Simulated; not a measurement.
**Cs2NaSbF6: where the electrons are**

For Cs2NaSbF6 at its listed geometry, this session asks how the density differs from that of free atoms, which states sit where, how compression changes the bonding charge, where an added electron goes and where a hole goes.

Program: an electronic-structure code. Level of theory: DFT LDA, scalar-relativistic, plane waves, PAW. These are calculated values, not measurements.

## (1) The system as given

Symmetry: Fm-3m, No. 225, cubic system. The conventional cell has a = 9.264 Å, b = 9.264 Å, c = 9.264 Å, α = 90.00°, β = 90.00°, γ = 90.00°. Cs (site symmetry -43m) has 12 F at 3.28 Å as nearest neighbours. Na (site symmetry m-3m) has 6 F at 2.41 Å as nearest neighbours. Sb (site symmetry m-3m) has 6 F at 2.23 Å as nearest neighbours. F (site symmetry 4mm) has 1 Sb at 2.23 Å and 1 Na at 2.41 Å as nearest neighbours.

Structure file:

```cif
data_structure
_symmetry_space_group_name_H-M 'P 1'
_symmetry_Int_Tables_number 1
_cell_length_a 6.5507
_cell_length_b 6.5507
_cell_length_c 6.5507
_cell_angle_alpha 60.000
_cell_angle_beta 60.000
_cell_angle_gamma 60.000
_cell_volume 198.77
loop_
_atom_site_label
_atom_site_type_symbol
_atom_site_fract_x
_atom_site_fract_y
_atom_site_fract_z
_atom_site_occupancy
Cs1 Cs 0.75000 0.75000 0.75000 1
Cs2 Cs 0.25000 0.25000 0.25000 1
Na1 Na 0.50000 0.50000 0.50000 1
Sb1 Sb 0.00000 0.00000 0.00000 1
F1 F 0.75978 0.24022 0.24022 1
F2 F 0.24022 0.24022 0.75978 1
F3 F 0.24022 0.75978 0.75978 1
F4 F 0.24022 0.75978 0.24022 1
F5 F 0.75978 0.24022 0.75978 1
F6 F 0.75978 0.75978 0.24022 1
```

The structure comes from the Materials Project (structure only).

## (2) Ground state at the listed geometry

Input file input.yaml:

```yaml
crystal:
  lattice:
    - [0.0, 4.632037, 4.632037]
    - [4.632037, 0.0, 4.632037]
    - [4.632037, 4.632037, 0.0]
  atoms:
    - { symbol: Cs, position: [0.75, 0.75, 0.75] }
    - { symbol: Cs, position: [0.25, 0.25, 0.25] }
    - { symbol: Na, position: [0.5, 0.5, 0.5] }
    - { symbol: Sb, position: [0.0, 0.0, 0.0] }
    - { symbol: F, position: [0.759779, 0.240221, 0.240221] }
    - { symbol: F, position: [0.240221, 0.240221, 0.759779] }
    - { symbol: F, position: [0.240221, 0.759779, 0.759779] }
    - { symbol: F, position: [0.240221, 0.759779, 0.240221] }
    - { symbol: F, position: [0.759779, 0.240221, 0.759779] }
    - { symbol: F, position: [0.759779, 0.759779, 0.240221] }
basis:
  ecutwfc: 420
  fft_grid_basis: typed
kpoints:
  mp_grid: { grid: [6, 6, 6] }
hamiltonian:
  xc: lda
scf:
  occupations: { method: gaussian, width: 0.05 }
output:
  forces: true
  stress: true
  eigenvalues: true
  bader: true
  write_density: true
  volumetric_format: npy
  elf: true
```

Started as:

```sh
$ dft run input.yaml --threads 2 --pin off --max-ram 4096MiB --backend cpu --events-out ev --progress --plain --runs-dir out
```

What it wrote, shortened:

```text
Warning: RAYON_NUM_THREADS=2 ignored (pool sized by the plan → 2); use --threads N
[...]
Pseudopotentials: kind: paw
Pseudopotential: Cs, paw, valence charge 9, recommended cutoff 420 eV (normal), Cs.paw
Pseudopotential: Na, paw, valence charge 9, recommended cutoff 420 eV (normal), Na.paw
Pseudopotential: Sb, paw, valence charge 15, recommended cutoff 420 eV (normal), Sb.paw
Pseudopotential: F, paw, valence charge 7, recommended cutoff 420 eV (normal), F.paw
Functional definition: SPW92
[...]
Crystal: 10 atoms, lattice volume = 198.768 Å³
Basis set: ecut = 420 eV, 3839 PW (Γ)
Bands: 52, of which v1, the nominal top of the filled ones, is band 42 counted from 1 (41 counted from 0)
Symmetry: 48 space group operations
[...]
  atom   7  F      0.20391834     0.00000000     0.00000000
  atom   8  F      0.00000000    -0.20391834    -0.00000000
[...]
--- Stress (GPa, compression-positive) ---
       -4.757367       0.000000       0.000000
        0.000000      -4.757367       0.000000
       -0.000000      -0.000000      -4.757367
  P = ⅓ Tr σ = -4.7574 GPa (-47.574 kbar)
--- Band table (eV; the first three rows and the last of 16) ---
[...]
--- Bader charges: 10 sites ---
  site symbol  charge [e]  shift [e]
     0     Cs      0.9000     0.0000
     1     Cs      0.9000     0.0000
     2     Na      0.8949     0.0004
     3     Sb      2.1097     0.0003
     4      F     -0.8008     0.0001
     5      F     -0.8008     0.0001
     6      F     -0.8008     0.0001
     7      F     -0.8008     0.0001
     8      F     -0.8008     0.0001
     9      F     -0.8008     0.0001
  estimated error of the sums over rays = 4.3e-4 e
```

Run time: 30 s. Hardware: 2 threads of Arm Neoverse V1, shared host; peak memory 0.54 GiB.

## (3) The fields of the base run

Axes a, b and c in the maps are those of this run's conventional cell (a, b, c = 9.264, 9.264, 9.264 Å).

Density in a lattice plane of the grid's cell (edges 9.26 and 9.26 Å, at 0.000 of the third edge), which holds Na and Sb and F.

Ten even steps from ' ' (0.01 e/Å³) to '@' (22.92 e/Å³):
```
--..      ....        ..::..        ....      ..
                                                
                                                
::..                    ..                    ..
++::                  ::++::                  ::
..                    ..::..                    
                                                
                                                
::..        ....      ..--..      ....        ..
%%==      ..++--      ==@@==      --++..      ==
::..        ....      ..--..      ....        ..
                                                
                                                
..                    ..::..                    
++::                  ::++::                  ::
::..                    ..                    ..
                                                
                                                
--..      ....        ..::..        ....      ..
@@==      --++..      ==%%==      ..++--      ==
```
Columns run along the first of these edges and rows up along the second, over one cell in 24 and 20 even steps from the bottom left corner. Atoms in the plane (fractional): Na at (0.00, 0.50), Na at (0.50, 0.00), Sb at (0.00, 0.00), Sb at (0.50, 0.50), F at (0.24, 0.00), F at (0.74, 0.50), F at (0.00, 0.24), F at (0.50, 0.74), F at (0.26, 0.50), F at (0.76, 0.00), F at (0.00, 0.76), F at (0.50, 0.26).

ELF in the same plane.

Values, 12 rows by 12 columns:
```
0.30 0.30 0.36 0.76 0.35 0.02 0.37 0.02 0.35 0.76 0.36 0.30
0.70 0.36 0.02 0.04 0.01 0.35 0.65 0.35 0.01 0.04 0.02 0.36
0.49 0.76 0.04 0.00 0.04 0.76 0.49 0.76 0.04 0.00 0.04 0.76
0.65 0.35 0.01 0.04 0.02 0.36 0.70 0.36 0.02 0.04 0.01 0.35
0.37 0.02 0.35 0.76 0.36 0.30 0.30 0.30 0.36 0.76 0.35 0.02
0.12 0.37 0.65 0.49 0.70 0.30 0.00 0.30 0.70 0.49 0.65 0.37
0.37 0.02 0.35 0.76 0.36 0.30 0.30 0.30 0.36 0.76 0.35 0.02
0.65 0.35 0.01 0.04 0.02 0.36 0.70 0.36 0.02 0.04 0.01 0.35
0.49 0.76 0.04 0.00 0.04 0.76 0.49 0.76 0.04 0.00 0.04 0.76
0.70 0.36 0.02 0.04 0.01 0.35 0.65 0.35 0.01 0.04 0.02 0.36
0.30 0.30 0.36 0.76 0.35 0.02 0.37 0.02 0.35 0.76 0.36 0.30
0.00 0.30 0.70 0.49 0.65 0.37 0.12 0.37 0.65 0.49 0.70 0.30
```
Columns run along the first of these edges and rows up along the second, over one cell in 12 and 12 even steps from the bottom left corner. Atoms in the plane (fractional): Na at (0.00, 0.50), Na at (0.50, 0.00), Sb at (0.00, 0.00), Sb at (0.50, 0.50), F at (0.24, 0.00), F at (0.74, 0.50), F at (0.00, 0.24), F at (0.50, 0.74), F at (0.26, 0.50), F at (0.76, 0.00), F at (0.00, 0.76), F at (0.50, 0.26).

Both are smooth fields of the valence electrons: close to the nuclei they are not physical.

The highest ELF values outside the cores: 0.82 in the shell around F, 0.6 Å from F.

The reference for the deformation density is the superposition of neutral spherical atoms (taken from a run stopped after its first cycle, not shown).

Deformation density: the crystal less neutral atoms. These are valence pseudo-densities (PAW): inside the atomic spheres they are not the true ones.

Deformation density in a lattice plane of the grid's cell (edges 6.55 and 6.55 Å, at 0.240 of the third edge), which holds Cs and F.

Ten even steps from ' ' (-67.07 × 10⁻³ e/Å³) to '@' (153.21 × 10⁻³ e/Å³):
```
  ..----------::::::::::::----------::..        
  ::==++**++==----::::::::--==++**++++--..      
  ::++########++==--::::::--==**##%%****==::    
..::==##====@@##++==::::::::--++##@@==--##==::..
....--**##++==++**++--::::::--==**++++++****==::
::::::==**%%@@##**++==::::::::--++**++@@@@##++--
::::::--==++**##**++==--::::::::--==++**##**++--
::::::::----==++====--::::::::::::----==++====--
::::::::::::----------::::::::::::::::----------
::::::::::::::::::::::::::::::::::::::::::::::::
::::::::::::::::::::::::::::::------::::::::::::
::::::::::::::::::::::::::----========--::::::::
::::::::--::::::::::::::::--==++******++==--::::
::::::::--::::::::::::::::--==**##****##**==--::
::::::::--::::::--::::::::----++##@@==%%%%**==--
::::::::::::::::::::::::::::--==**##++::####++--
::::::::::::::::--::::::::::::--==++##**##**++--
::::::::::::::::::::::::::::::::::--==++**++==--
..::::::::::::::::::::::::::::::::::::::--::::::
....::::::::::::::::::::::::::::::::....      ..
```
Columns run along the first of these edges and rows up along the second, over one cell in 24 and 20 even steps from the bottom left corner. Atoms in the plane (fractional): Cs at (0.25, 0.25), F at (0.76, 0.24), F at (0.24, 0.76), F at (0.76, 0.76).

F–Sb (2.23 Å): Δρ is about zero at the midpoint: little charge gathers at the midpoint.
F–Na (2.41 Å): Δρ is about zero at the midpoint, with little build-up between the atoms.
Cs–F (3.28 Å): Δρ is −0.005 e/Å³ at the midpoint, with little build-up between the atoms.
Outside the cores the largest gain is 0.12 e/Å³, at the edge of the F core regions, and the largest loss 0.07 e/Å³, 1.2 Å from an Sb nucleus.
The rearranged charge, half the integral of |Δρ|, is about 0.20 e an atom.
Bader charges: Cs +0.90, Na +0.90, Sb +2.11 and F −0.80 e.

**Metal or insulator at this level?**

It is gapped, with a Kohn–Sham gap of 4.1 eV on the k-point mesh.

## (4) Densities by energy window

The windows are set from the levels of the base run, in eV from its Fermi level.

input.yaml: that of step 2 with these lines changed.

```diff
@@ -25,9 +25,26 @@
   occupations: { method: gaussian, width: 0.05 }
+  n_extra_bands: 10
 output:
   forces: true
-  stress: true
+  stress: false
   eigenvalues: true
-  bader: true
-  write_density: true
+  bader: false
+  write_density: false
   volumetric_format: npy
-  elf: true
+  band_densities:
+    - { e_range: [-2.67, -2.06] }
+    - { e_range: [2.06, 2.67] }
+    - { e_range: [2.04, 2.89] }
+    - { e_range: [-5.68, -4.42] }
+    - { e_range: [-6.97, -6.44] }
+  dos:
+    e_range: [-30, 8]
+    de: 0.02
+    method: { smearing: { sigma: 0.03, scheme: gaussian } }
+    projected: { site_lists: { Cs: [Cs], F: [F], Na: [Na], Sb: [Sb] } }
+checkpoint:
+  read: start.run
+  write: ck
+  compress: false
+  write_wavefunctions: false
+  write_every: 100000
```

Started as:

```sh
$ dft run input.yaml --threads 2 --pin off --max-ram 4096MiB --backend cpu --events-out ev --progress --plain --runs-dir out
```

What it wrote, shortened:

```text
Warning: RAYON_NUM_THREADS=2 ignored (pool sized by the plan → 2); use --threads N
scf.n_extra_bands = 10 over 42 filled bands (N_el = 84.0): the run solves 52 bands
[...]
[... 4 set-up lines as earlier in the session ...]
[...]
--- Band densities, each state counted as filled ---
  window                                       electrons  max residual (eV)  cut levels
  e_range: [-2.67, -2.06]                       1.990741             6.9e-7           0
  e_range: [2.06, 2.67]                         3.648148             1.4e-4           0
  e_range: [2.04, 2.89]                         6.000000             1.4e-4           0
  e_range: [-5.68, -4.42]                      28.000000             1.7e-6           0
  e_range: [-6.97, -6.44]                       6.000000             7.9e-7           0
```

It took 5.3 s on 2 threads of Arm Neoverse V1, shared host; peak memory 0.52 GiB.

```tsv
window (eV from the valence-band maximum)	what it holds	electrons a cell	main Löwdin character
−4.9 to −4.4 eV	a separate group of bands	6.00	F 2p (80 %) and Sb 5p (15 %)
−3.6 to −2.4 eV	a separate group of bands	28.00	F 2p (over 95 %)
−0.6 to 0.0 eV	the top of the valence band	1.99	F 2p (65 %) and Sb 5s (30 %)
+4.1 to +5.0 eV	a separate group of bands	6.00	Sb 5p (65 %) and F 2p (20 %)
+4.1 to +4.7 eV	the bottom of the conduction band	3.65	Sb 5p (65 %) and F 2p (15 %)
```

Density of the top of the valence band, scaled to one electron a cell, in a lattice plane of the grid's cell (edges 6.55 and 6.55 Å, at 0.240 of the third edge), which holds Cs and F.

Ten even steps from ' ' (-0.65 × 10⁻³ per Å³) to '@' (299.30 × 10⁻³ per Å³):
```
                                                
                                                
        ::..                      ..::..        
      ..**##..                    ..####..      
        ::####++..              ..++**##==      
              --::                ..==..        
                                                
                                                
                                                
                                                
                                                
                                                
                                  ..            
                                ..====..        
                                  ..##::        
                                  ..**@@--      
                                    ..--::      
                                                
                                                
                                                
```
Columns run along the first of these edges and rows up along the second, over one cell in 24 and 20 even steps from the bottom left corner. Atoms in the plane (fractional): Cs at (0.25, 0.25), F at (0.76, 0.24), F at (0.24, 0.76), F at (0.76, 0.76).

Löwdin projections on the PAW files' atomic orbitals give F 2p (65 %) and Sb 5s (30 %). In space (atomic cells sized by Bader volumes) the density divides as F about 75 %, Sb about 25 %, Na little and Cs little. The states are tightly held on the atoms.

[end of part 1 of 3]
